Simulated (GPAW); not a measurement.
InAs:

```xyz
4
Lattice="4.3114 0.0000 0.0000 -2.1557 3.7338 0.0000 0.0000 0.0000 7.0888" Properties=species:S:1:pos:R:3 pbc="T T T"
In    0.0000    2.4892    0.0042
In    2.1557    1.2446    3.5486
As    0.0000    2.4892    2.6577
As    2.1557    1.2446    6.2021
```

Measurements of this composition are mostly on another form, of space group No. 216.

| Property | Result |
| --- | --- |
| Program | GPAW 26.7.0 |
| Task | relaxation of cell and atoms |
| Functional | RPBE |
| Dispersion | D3(BJ) |
| Potentials or basis | the program's PAW data sets (release 1.2.1) made for this functional |
| Cutoff | 600 eV |
| Basis | pw |
| k mesh | 5 × 5 × 3 |
| Occupations | fermi-dirac, width 0.05 eV |
| Spin | no spin polarisation |

At the start: pressure -5.8 GPa; volume 28.53 Å³/atom.

Question: Where does the relaxation end?

Answer: Over 4 steps the energy falls by 57.9 meV/atom and the volume is 25.66 Å³/atom (-10.0 %); space group P6_3mc (No. 186, to 0.05 Å).

Step by step:
```csv
step,energy change (eV),largest force (eV/Å),pressure (GPa),volume (Å³)
1,0.0000,0.0063,-5.77,114.11
2,-0.0430,0.0035,-5.30,112.86
3,-0.2278,0.0375,0.92,101.16
4,-0.2317,0.0233,-0.13,102.65
```

Final structure:
```
In As
1.0
     4.16593    0.00000    0.00000
    -2.08297    3.60780    0.00000
     0.00000    0.00000    6.82989
In As
2 2
Direct
  0.33333 0.66667 0.00060
  0.66667 0.33333 0.50061
  0.33333 0.66667 0.37490
  0.66667 0.33333 0.87490
```

Caveat: the real-space grid changes only in steps as the cell moves.

Cost: the RPBE+D3(BJ) cell relaxation behind this (4 atoms in its input) took 72 s of wall time on one thread of Arm Neoverse V2. The host was shared, so the time is rough.
